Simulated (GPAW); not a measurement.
TaWSe4 in GPAW: the effect of functional

The system is TaWSe4.

```
CELL_PARAMETERS angstrom
3.40252 0.00000 0.00000
-1.70126 2.94667 0.00000
0.00000 0.00000 13.57550
ATOMIC_POSITIONS crystal
W 0.66667 0.33333 0.00000
Ta 0.66667 0.33333 0.50000
Se 0.33333 0.66667 0.37404
Se 0.00000 0.00000 0.12188
Se 0.00000 0.00000 0.87812
Se 0.33333 0.66667 0.62596
```

The cell comes from a database or a generator and needn't be the stable form of this composition.

Alike in all runs:

| Property | Result |
| --- | --- |
| Program | GPAW 26.7.0 |
| Task | band structure |
| Cutoff | 600 eV |
| Basis | pw |
| k mesh | 6 × 6 × 2 |
| Occupations | fermi-dirac, width 0.05 eV |
| Spin | no spin polarisation |

One run gave: pressure -2.2 GPa; largest force 0.50 eV/Å. Which functional did it use?
A. r2SCAN
B. PBEsol
C. LDA

A.

| functional | potentials or basis | pressure (GPa) | largest force (eV/Å) |
| --- | --- | --- | --- |
| LDA | the program's PAW data sets (release 1.2.1) made for this functional | -7.2 | 0.76 |
| r2SCAN | GPAW PAW data sets (gpaw-data 1.2.1) | -2.2 | 0.50 |
| PBEsol | PAW data sets generated in the run's folder for this functional | -4.6 | 0.50 |

Caveats: the PAW data sets were made with another functional, which shifts forces and pressure a little (some runs); this functional lacks dispersion, which binds the layers, so the pressure and a relaxed spacing across them are unreliable (some runs).

Not every run made on this cell is shown here.

Wall time of the runs with 6 atoms in the input: PBEsol band structure, 4.1 min on one thread of Arm Neoverse V1; LDA band structure, 4.5 min on one thread of Arm Neoverse V1; r2SCAN band structure, 8.4 min on one thread of Arm Neoverse V2. The times give a sense of scale, and aren't a controlled comparison. The hosts were shared with other jobs.
